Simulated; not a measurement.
## HfB: band structure with HSE03

HfB:

```
Hf B
1.0
     0.00000    2.31000    2.31000
     2.31000    0.00000    2.31000
     2.31000    2.31000    0.00000
Hf B
1 1
Direct
  0.50000 0.50000 0.50000
  0.00000 0.00000 0.00000
```

| Property | Result |
| --- | --- |
| Program | unnamed code |
| Task | band structure |
| Functional | HSE03 |
| Potentials or basis | built-in PAW |
| Cutoff | 420 eV (not typed: the program's choice for these potentials) |
| k mesh | 5 × 5 × 5 |
| Occupations | fermi-dirac, width 0.05 eV |
| Spin | no spin polarisation |
| Path | [["G", "X", "W", "K", "G", "L", "U", "W", "L", "K"], ["U", "X"]] |
| Points for each segment of the path | 4 |

```
Pressure               : 30.9 GPa
Band gap on the k mesh : none (metal or under the smearing width)
```

Levels at the corners of the path, in eV from the Fermi level:
```tsv
point	band 11	band 12	band 13	band 14	band 15	band 16	band 17	band 18	band 19	band 20
Γ	-13.17	-11.12	2.38	2.38	2.38	4.19	4.19	4.19	4.41	4.41
X	-13.19	-7.99	-1.58	-1.41	2.34	2.34	6.58	8.54	8.54	10.00
W	-13.19	-6.79	-1.89	-1.89	-1.67	5.91	5.91	8.51	8.56	11.83
K	-13.19	-7.00	-2.73	-1.81	0.03	3.30	7.41	8.66	10.57	10.62
Γ	-13.17	-11.12	2.38	2.38	2.38	4.19	4.19	4.19	4.41	4.41
L	-13.16	-5.90	-5.08	-1.81	-1.81	7.08	7.08	8.21	8.71	14.48
U	-13.19	-7.00	-2.73	-1.81	0.03	3.30	7.41	8.66	10.57	10.62
W	-13.19	-6.79	-1.89	-1.89	-1.67	5.91	5.91	8.51	8.56	11.83
L	-13.16	-5.90	-5.08	-1.81	-1.81	7.08	7.08	8.21	8.71	14.48
K	-13.19	-7.00	-2.73	-1.81	0.03	3.30	7.41	8.66	10.57	10.62
U	-13.19	-7.00	-2.73	-1.81	0.03	3.30	7.41	8.66	10.57	10.62
X	-13.19	-7.99	-1.58	-1.41	2.34	2.34	6.58	8.54	8.54	10.00
```

It took 74 s on 2 threads of Arm Neoverse V2, on a shared host, peak memory 0.65 GiB.

Caveat: the k mesh is coarse (spacing up to 0.47 Å⁻¹), so the values aren't converged, least of all with exact exchange; the pressure on the cell as given is tens of GPa; spin-orbit coupling is left out, which moves the levels of the heavy elements; the PAW data sets come from PBE, with cores solved anew for the run's functional, which leaves a small shift of forces and pressure; the thresholds are loose for stress.
